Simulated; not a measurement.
**TiAu (Pm-3m): convergence test of the plane-wave cutoff from a Python script**

How high a cutoff does TiAu (Pm-3m) need? The task is a convergence test of the plane-wave cutoff, for TiAu (Pm-3m).

Computed with an electronic-structure code, driven from Python. Level of theory: DFT PBEsol, plane waves, PAW.

## Step 1: Starting point

It takes space group Pm-3m (No. 221, cubic). Conventional cell: a = 3.254 Å, b = 3.254 Å, c = 3.254 Å, α = 90.00°, β = 90.00°, γ = 90.00°. Around Ti (site symmetry m-3m) lie 8 Au at 2.82 Å. Au (site symmetry m-3m) has 8 Ti at 2.82 Å in its first shell of neighbours.

The script holds or builds the structure itself.

## Step 2: The code

Contents of tiau.py:

```python
# -*- coding: utf-8 -*-
"""Convergence of TiAu with the plane-wave cutoff."""

import warnings

import dft as az
from ase import Atoms
import matplotlib.pyplot as plt

KMESH = (10, 10, 10)
OCCUPATIONS = "Fermi-Dirac"
XC = "PBEsol"

warnings.simplefilter("ignore", az.DeckWarning)

atoms = Atoms(
    ["Ti", "Au"],
    scaled_positions=[
        (0.5, 0.5, 0.5),
        (0.0, 0.0, 0.0),
    ],
    cell=[
        (3.254, 0.0, 0.0),
        (0.0, 3.254, 0.0),
        (0.0, 0.0, 3.254),
    ],
    pbc=True,
)
system = az.Crystal.from_ase(atoms)

calculation = (
    system.calculation()
    .kpoints(mesh=KMESH)  # the mesh must be finer for metals
    .occupations(OCCUPATIONS)
    .functional(XC)
)

rows = []
for value in [250, 325, 400, 475, 550]:
    report = calculation.basis(value).run(threads=1, backend="cpu").report
    rows.append((value, report["free_energy_ev"] / len(report["lattice"]["sites"]), report["n_iterations"], report["n_pw"]))

print(" cutoff (eV)   F/atom (eV)    iterations   plane waves")
for row in rows:
    print(f"{str(row[0]):>12s}  {row[1]:12.5f}  {row[2]:12d}  {row[3]:12d}")

# the last row is the reference
for row in rows[:-1]:
    shift = 1000 * (row[1] - rows[-1][1])
    print(f"{row[0]}: {shift:+.2f} meV/atom" + ("  (within 5 meV)" if abs(shift) < 5 else ""))
plt.figure(figsize=(4.5, 3))
plt.plot([str(row[0]) for row in rows], [1000 * (row[1] - rows[-1][1]) for row in rows], "o-")
plt.xlabel("cutoff (eV)")
plt.ylabel("F - F(last) (meV/atom)")
plt.tight_layout()
plt.savefig("ecut.png", dpi=100)
```

## Step 3: Running it

The run is started by

```
> python tiau.py
```

Standard output:

```text
 cutoff (eV)   F/atom (eV)    iterations   plane waves
         250   -7739.71097             6           305
         325   -7740.82040             6           461
         400   -7740.85592             6           619
         475   -7740.85682             6           799
         550   -7740.85716             6          1021
250: +1146.19 meV/atom
325: +36.76 meV/atom
400: +1.24 meV/atom  (within 5 meV)
475: +0.34 meV/atom  (within 5 meV)
```

Wall time 3.3 s (1 thread of AMD EPYC 9R45 (Zen 5), shared host); peak memory 0.48 GiB.

## Step 4: The runs side by side

The 5 runs, in the order started:

| run | cutoff (eV) | energy from run 5 (meV/atom) | SCF cycles | CPU time (s) |
| --- | --- | --- | --- | --- |
| 1 | 250 | 1146.19 | 6 | 0.34 |
| 2 | 325 | 36.76 | 6 | 0.33 |
| 3 | 400 | 1.24 | 6 | 0.41 |
| 4 | 475 | 0.34 | 6 | 0.46 |
| 5 | 550 | 0.00 | 6 | 0.6 |

Energies are free energies F = E - TS of the smeared occupations. 

## Step 5: Summary of results

| quantity | value |
| --- | --- |
| runs compared | 5 |
| last run but one, from the last | +0.34 meV/atom |
| within 5 meV/atom of the last run from | 400 |

**Reading.** Runs 1, 2, 3: each has a cutoff under the recommended one; the sweep itself shows how far that matters. From 400 eV on it stays within 5 meV an atom of the value at 550 eV; the first row (250 eV) is off by 1146.2 meV and the last but one by 0.34 meV. The energy falls steadily, as expected when plane waves are added. Reading the output:
- The run is spin-unpolarised.
- Spin-orbit coupling, which matters for elements this heavy, is left out.
- Shifts are counted from the last row, which is itself no proven limit.
- The script silences the warnings on its input, which a real study should read.
